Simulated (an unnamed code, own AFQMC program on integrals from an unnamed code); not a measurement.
# SbH3+ (doublet): AFQMC on the coupled-cluster ladder at distance Sb1–H4 = 1.502 Å, def2-SVP

Aim: compute SbH3+ (doublet) with auxiliary-field quantum Monte Carlo on the same integrals as coupled cluster, and set the energies side by side.

Method: def2-SVP, frozen cores; program: unnamed code, Gaussian basis, and an in-house AFQMC program on its integrals; all values are calculated.

To be run: PBE (unrestricted); r2SCAN (unrestricted); PBE0 (unrestricted); B3LYP (unrestricted); wB97M-V (unrestricted); B2PLYP (unrestricted); CCSD(T) on UHF; CCSDT(Q) on UHF; Phaseless AFQMC, single-determinant trial on UHF; Free-projection AFQMC, CISD trial on UHF; Free-projection AFQMC, CID trial on UHF; Phaseless AFQMC, CID trial on UHF.

6 further runs of the same task are left out: 6 that didn't finish. Runs told in other sessions of the task aren't counted.

**1. What is computed**

The geometry derives from a PBE0/def2-TZVP stationary point (not a proven minimum). One bond is set to the value named and the two fragments are kept rigid. No spin-orbit coupling is included. Elements past krypton take def2 core potentials.

4 atoms, charge 1, spin multiplicity 2.

Atoms are counted from 1 here; the program's logs count them from 0.

Bond lengths: Sb1–H2 1.676 Å, Sb1–H3 1.676 Å, Sb1–H4 1.502 Å. Angles: H2–Sb1–H3 110.3°, H2–Sb1–H4 110.3°, H3–Sb1–H4 110.3°.

Coordinates:

```
Sb   -0.0006   -0.0012   -0.0125
H     1.5866    0.0123    0.5269
H    -0.8076    1.3689    0.5186
H    -0.7037   -1.2391    0.4664
```

**2. PBE (unrestricted)**

in.yaml reads:

```yaml
crystal:
  periodic: [false, false, false]
  atoms:
    - {symbol: Sb, position_ang: [-0.000623, -0.001177, -0.012515]}
    - {symbol: H, position_ang: [1.586624, 0.012323, 0.526903]}
    - {symbol: H, position_ang: [-0.807607, 1.368947, 0.518563]}
    - {symbol: H, position_ang: [-0.703704, -1.239061, 0.466365]}
basis:
  gaussian: {orbitals: def2-SVP}
total_charge: 1
magnetization: {spin_polarized: true, initial_magnetization: 1}
hamiltonian: {xc: {name: PBE}}
output: {orbitals: {seedname: orbitals}}
```

On the command line:

```
$ dft run in.yaml --threads 1 --pin off --events-out ev --progress --plain --max-ram 1382MiB
```

Output:

```text
Functional definition: PBE
  name "PBE"
  cite "Perdew, Burke & Ernzerhof, Phys. Rev. Lett. 77, 3865 (1996) doi:10.1103/PhysRevLett.77.3865"
  parent pbe
  parameter kappa = 0.804
  parameter beta = 0.06672455060314922
  exchange = pbe_x(kappa = kappa, mu = beta*pi^2/3)
  correlation = pbe_c(beta = beta)
490 factors; their error is unknown
mean field evaluation 1: about -6574.9614 eV, gradient 8.6e0 eV
mean field evaluation 2: about -6575.4338 eV, gradient 4.6e0 eV
mean field evaluation 4: about -6575.5870 eV, gradient 1.8e-1 eV
mean field evaluation 8: about -6575.5819 eV, gradient 1.5e-2 eV
mean field -6575.58185688 eV, -241.6481761508 hartree, gradient 1.8e-5 eV, S^2 0.751051; 0 other end points of the search recorded, 0 dependent functions left out
reference -6575.58188563 eV, -241.6481772075 hartree; 13, 12 occupied and 28, 29 virtual orbitals, 490 factors
Total energy: -6575.58188563 eV, -241.6481772075 hartree
```

Wall time 0.48 s (1 thread of Intel Xeon 6975P-C (Granite Rapids), shared host).

From the report: ⟨S²⟩ of the determinant 0.751 (pure doublet: 0.75).

**3. r2SCAN (unrestricted)**

Edit in.yaml of step 2 so:

```diff
@@ -11,3 +11,2 @@
 magnetization: {spin_polarized: true, initial_magnetization: 1}
-hamiltonian: {xc: {name: PBE}}
-output: {orbitals: {seedname: orbitals}}
+hamiltonian: {xc: {name: r2SCAN}}
```

Launched as before.

Output:

```text
Functional definition: r2SCAN
  name "r2SCAN"
  cite "Furness, Kaplan, Ning, Perdew & Sun, J. Phys. Chem. Lett. 11, 8208 (2020) doi:10.1021/acs.jpclett.0c02405"
  cite "Furness, Kaplan, Ning, Perdew & Sun, J. Phys. Chem. Lett. 11, 9248 (2020) doi:10.1021/acs.jpclett.0c03077"
  parent r2scan
  parameter k0 = 0.174
  parameter k1 = 0.065
  parameter a1 = 4.9479
  exchange = r2scan_x(k0 = k0, k1 = k1, a1 = a1)
  correlation = r2scan_c
490 factors; their error is unknown
mean field evaluation 1: about -6578.1011 eV, gradient 7.1e0 eV
mean field evaluation 2: about -6578.4097 eV, gradient 3.5e0 eV
mean field evaluation 4: about -6578.4817 eV, gradient 1.4e-1 eV
mean field evaluation 8: about -6578.4780 eV, gradient 1.5e-2 eV
mean field evaluation 16: about -6578.4780 eV, gradient 1.2e-5 eV
mean field -6578.47802934 eV, -241.7546085256 hartree, gradient 1.2e-5 eV, S^2 0.752457; 0 other end points of the search recorded, 0 dependent functions left out
reference -6578.47803930 eV, -241.7546088916 hartree; 13, 12 occupied and 28, 29 virtual orbitals, 490 factors
Total energy: -6578.47803930 eV, -241.7546088916 hartree
```

It took 1.1 s on 1 thread of Intel Xeon 6975P-C (Granite Rapids), shared host.

From the report: ⟨S²⟩ of the determinant 0.752 (pure doublet: 0.75).

**4. PBE0 (unrestricted)**

Edit in.yaml of step 3 so:

```diff
@@ -11,2 +11,3 @@
 magnetization: {spin_polarized: true, initial_magnetization: 1}
-hamiltonian: {xc: {name: r2SCAN}}
+hamiltonian: {xc: {name: PBE0}}
+output: {orbitals: {seedname: orbitals}}
```

Same command.

Output:

```text
Functional definition: PBE0
  name "PBE0"
  cite "Adamo & Barone, J. Chem. Phys. 110, 6158 (1999) doi:10.1063/1.478522"
  cite "Perdew, Burke & Ernzerhof, Phys. Rev. Lett. 77, 3865 (1996) doi:10.1103/PhysRevLett.77.3865"
  parent pbe
  parameter a = 0.25
  parameter kappa = 0.804
  parameter beta = 0.06672455060314922
  exchange = (1 - a)*pbe_x(kappa = kappa, mu = beta*pi^2/3) + a*exact_x
  correlation = pbe_c(beta = beta)
487 factors; integrals over basis functions are off by at most 4.8e-4 eV
mean field evaluation 1: about -6575.8005 eV, gradient 6.0e0 eV
mean field evaluation 2: about -6576.0264 eV, gradient 2.5e0 eV
mean field evaluation 4: about -6576.0599 eV, gradient 3.5e-1 eV
mean field evaluation 8: about -6576.0903 eV, gradient 1.3e-2 eV
mean field evaluation 16: about -6576.0903 eV, gradient 5.4e-5 eV
mean field -6576.09031504 eV, -241.6668616436 hartree, gradient 5.4e-5 eV, S^2 0.751424; 0 other end points of the search recorded, 0 dependent functions left out
reference -6576.09033656 eV, -241.6668624344 hartree; 13, 12 occupied and 28, 29 virtual orbitals, 487 factors
Total energy: -6576.09033656 eV, -241.6668624344 hartree
```

It took 0.72 s on 1 thread of Intel Xeon 6975P-C (Granite Rapids), shared host.

From the report: ⟨S²⟩ of the determinant 0.751 (pure doublet: 0.75).

**5. B3LYP (unrestricted)**

Edit in.yaml of step 4 so:

```diff
@@ -11,3 +11,2 @@
 magnetization: {spin_polarized: true, initial_magnetization: 1}
-hamiltonian: {xc: {name: PBE0}}
-output: {orbitals: {seedname: orbitals}}
+hamiltonian: {xc: {name: B3LYP}}
```

Same command.

Output:

```text
Functional definition: B3LYP
  name "B3LYP"
  cite "Stephens, Devlin, Chabalowski & Frisch, J. Phys. Chem. 98, 11623 (1994) doi:10.1021/j100096a001"
  cite "Becke, Phys. Rev. A 38, 3098 (1988) doi:10.1103/PhysRevA.38.3098"
  cite "Lee, Yang & Parr, Phys. Rev. B 37, 785 (1988) doi:10.1103/PhysRevB.37.785"
  cite "Vosko, Wilk & Nusair, Can. J. Phys. 58, 1200 (1980) doi:10.1139/p80-159"
  parameter a0 = 0.2
  parameter ax = 0.72
  parameter ac = 0.81
  exchange = (1 - a0 - ax)*slater_x + ax*b88_x + a0*exact_x
  correlation = (1 - ac)*vwn_rpa_c + ac*lyp_c
487 factors; integrals over basis functions are off by at most 4.8e-4 eV
mean field evaluation 1: about -6577.8929 eV, gradient 6.7e0 eV
mean field evaluation 2: about -6578.1947 eV, gradient 3.0e0 eV
mean field evaluation 4: about -6578.2445 eV, gradient 4.2e-1 eV
mean field evaluation 8: about -6578.2690 eV, gradient 1.2e-2 eV
mean field evaluation 16: about -6578.2690 eV, gradient 4.7e-5 eV
mean field -6578.26904052 eV, -241.7469283282 hartree, gradient 4.7e-5 eV, S^2 0.750842; 0 other end points of the search recorded, 0 dependent functions left out
reference -6578.26922495 eV, -241.7469351061 hartree; 13, 12 occupied and 28, 29 virtual orbitals, 487 factors
Total energy: -6578.26922495 eV, -241.7469351061 hartree
```

It took 0.78 s on 1 thread of Intel Xeon 6975P-C (Granite Rapids), shared host.

From the report: ⟨S²⟩ of the determinant 0.751 (pure doublet: 0.75).

**6. wB97M-V (unrestricted)**

Edit in.yaml of step 5 so:

```diff
@@ -11,2 +11,3 @@
 magnetization: {spin_polarized: true, initial_magnetization: 1}
-hamiltonian: {xc: {name: B3LYP}}
+hamiltonian: {xc: {name: wB97M-V}}
+output: {orbitals: {seedname: orbitals}}
```

The command is unchanged.

Output:

```text
Functional definition: wB97M-V
  name "wB97M-V"
  cite "Mardirossian & Head-Gordon, J. Chem. Phys. 144, 214110 (2016) doi:10.1063/1.4952647"
  cite "Becke, J. Chem. Phys. 107, 8554 (1997) doi:10.1063/1.475007"
  cite "Vydrov & Van Voorhis, J. Chem. Phys. 133, 244103 (2010) doi:10.1063/1.3521275"
  # Of w^i u^j: cxij and so on, Table III.
  parameter omega = 0.3/bohr
  parameter cx = 0.15
  parameter cx01 = 1.007
  parameter cx10 = 0.259
  parameter css00 = 0.443
  parameter css04 = -1.437
  parameter css10 = -4.535
  parameter css20 = -3.390
  parameter css43 = 4.278
  parameter cos00 = 1.000
  parameter cos10 = 1.358
  parameter cos20 = 2.924
  parameter cos21 = -8.812
  parameter cos60 = -1.390
  parameter cos61 = 9.142
  parameter b = 6.0
  parameter c = 0.01
  gx(w, u) = 1 - cx + cx01*u + cx10*w
  gss(w, u) = css00 + css04*u^4 + css10*w + css20*w^2 + css43*w^4*u^3
  gos(w, u) = cos00 + cos10*w + (cos20 + cos21*u)*w^2 + (cos60 + cos61*u)*w^6
  exchange = spin_sum(e_x_unif_sr(omega)*gx(b97_w, b97_u_x)) + cx*exact_x_sr(omega) + exact_x_lr(omega)
  correlation = spin_sum(e_c_pw_mod_same_spin*gss(b97_w, b97_u_same))
      + integral(e_c_pw_mod_opposite_spin*gos(b97_w_opposite, b97_u_opposite)) + vv10(b, c)
487 factors; integrals over basis functions are off by at most 4.8e-4 eV
134 factors; integrals over basis functions are off by at most 6.3e-6 eV
mean field evaluation 1: about -6574.4038 eV, gradient 4.6e0 eV
mean field evaluation 2: about -6574.5437 eV, gradient 1.2e0 eV
mean field evaluation 4: about -6574.5685 eV, gradient 3.2e-1 eV
mean field evaluation 8: about -6574.5696 eV, gradient 8.2e-3 eV
mean field evaluation 16: about -6574.5696 eV, gradient 5.0e-5 eV
mean field -6574.56960976 eV, -241.6109767552 hartree, gradient 5.0e-5 eV, S^2 0.751099; 0 other end points of the search recorded, 0 dependent functions left out
reference -6574.56964220 eV, -241.6109779475 hartree; 13, 12 occupied and 28, 29 virtual orbitals, 487 factors
Total energy: -6574.56964220 eV, -241.6109779475 hartree
```

Run time: 2.8 s. Hardware: 1 thread of Intel Xeon 6975P-C (Granite Rapids), shared host.

From the report: ⟨S²⟩ of the determinant 0.751 (pure doublet: 0.75).

**7. B2PLYP (unrestricted)**

Edit in.yaml of step 6 so:

```diff
@@ -11,3 +11,3 @@
 magnetization: {spin_polarized: true, initial_magnetization: 1}
-hamiltonian: {xc: {name: wB97M-V}}
-output: {orbitals: {seedname: orbitals}}
+hamiltonian: {xc: {name: B2PLYP}}
+correlation: {electrons: outside_noble_gas}
```

Same command.

Output:

```text
Functional definition: B2PLYP
  name "B2PLYP"
  cite "Grimme, J. Chem. Phys. 124, 034108 (2006) doi:10.1063/1.2148954"
  cite "Becke, Phys. Rev. A 38, 3098 (1988) doi:10.1103/PhysRevA.38.3098"
  cite "Lee, Yang & Parr, Phys. Rev. B 37, 785 (1988) doi:10.1103/PhysRevB.37.785"
  parameter a = 0.53
  parameter c = 0.27
  exchange = (1 - a)*b88_x + a*exact_x
  correlation = (1 - c)*lyp_c + c*(mp2_os + mp2_ss)
487 factors; integrals over basis functions are off by at most 4.8e-4 eV
mean field evaluation 1: about -6567.0947 eV, gradient 4.8e0 eV
mean field evaluation 2: about -6567.0963 eV, gradient 4.8e0 eV
mean field evaluation 4: about -6567.2675 eV, gradient 3.3e-1 eV
mean field evaluation 8: about -6567.2687 eV, gradient 1.3e-2 eV
mean field evaluation 16: about -6567.2687 eV, gradient 3.2e-6 eV
mean field -6567.26869725 eV, -241.3426731695 hartree, gradient 3.2e-6 eV, S^2 0.751650; 0 other end points of the search recorded, 0 dependent functions left out
9 core orbitals not correlated: weight in the atoms' cores, before any rotation towards them, 0.998 or more for the frozen orbitals, at most 0.001 for the correlated occupied ones
reference -6567.26881457 eV, -241.3426774806 hartree; 4, 3 occupied and 28, 29 virtual orbitals, 487 factors
second order -2.91186346 eV of doubles, -0.00000000 eV of singles
Total energy: -6568.05501770 eV, -241.3715699128 hartree
```

Wall time 0.75 s (1 thread of Intel Xeon 6975P-C (Granite Rapids), shared host).

From the report: ⟨S²⟩ of the determinant 0.752 (pure doublet: 0.75).

**8. CCSD(T) on UHF**

Edit in.yaml of step 7 so:

```diff
@@ -11,3 +11,2 @@
 magnetization: {spin_polarized: true, initial_magnetization: 1}
-hamiltonian: {xc: {name: B2PLYP}}
-correlation: {electrons: outside_noble_gas}
+correlation: {method: ccsd_t, electrons: outside_noble_gas, hamiltonian_folder: ham}
```

The command is unchanged.

Output:

```text
Functional definition: HF
  name "HF"
  cite "Fock, Z. Phys. 61, 126 (1930) doi:10.1007/BF01340294"
  parent pbe
  exchange = exact_x
  correlation = 0
487 factors; integrals over basis functions are off by at most 4.8e-4 eV
mean field evaluation 1: about -6548.0884 eV, gradient 6.4e0 eV
mean field evaluation 2: about -6548.0943 eV, gradient 6.4e0 eV
mean field evaluation 4: about -6548.5646 eV, gradient 4.4e-1 eV
mean field evaluation 8: about -6548.5678 eV, gradient 1.5e-3 eV
mean field evaluation 16: about -6548.5602 eV, gradient 1.7e-1 eV
mean field -6548.56782341 eV, -240.6554287315 hartree, gradient 7.2e-7 eV, S^2 0.753678; 0 other end points of the search recorded, 0 dependent functions left out
9 core orbitals not correlated: weight in the atoms' cores, before any rotation towards them, 0.999 or more for the frozen orbitals, at most 0.001 for the correlated occupied ones
reference -6548.56782341 eV, -240.6554287315 hartree; 4, 3 occupied and 28, 29 virtual orbitals, 487 factors
second order -2.32006092 eV of doubles, -0.00000000 eV of singles
cycle   1  -2.78571397 eV  change   -4.7e-1 eV  update   5.2e-2
cycle   2  -2.97216232 eV  change   -1.9e-1 eV  update   2.0e-2
cycle   3  -2.97810918 eV  change   -5.9e-3 eV  update   4.4e-3
cycle   4  -2.97846394 eV  change   -3.5e-4 eV  update   1.2e-3
cycle   5  -2.97820045 eV  change    2.6e-4 eV  update   5.0e-4
cycle   6  -2.97819662 eV  change    3.8e-6 eV  update   1.9e-4
cycle   7  -2.97827976 eV  change   -8.3e-5 eV  update   5.8e-5
cycle   8  -2.97826977 eV  change    1.0e-5 eV  update   1.7e-5
cycle   9  -2.97826598 eV  change    3.8e-6 eV  update   5.3e-6
perturbative correction -0.05556482 eV, -0.0020419696 hartree
Total energy: -6551.60165421 eV, -240.7669199572 hartree
```

It took 0.6 s on 1 thread of Intel Xeon 6975P-C (Granite Rapids), shared host.

From the report: ⟨S²⟩ of the determinant 0.754 (pure doublet: 0.75); correlation -3.0338 eV; T1 0.010; largest double amplitude 0.05.

This run also writes the integrals to the folder ham.

(Continued in part 2 of 2.)
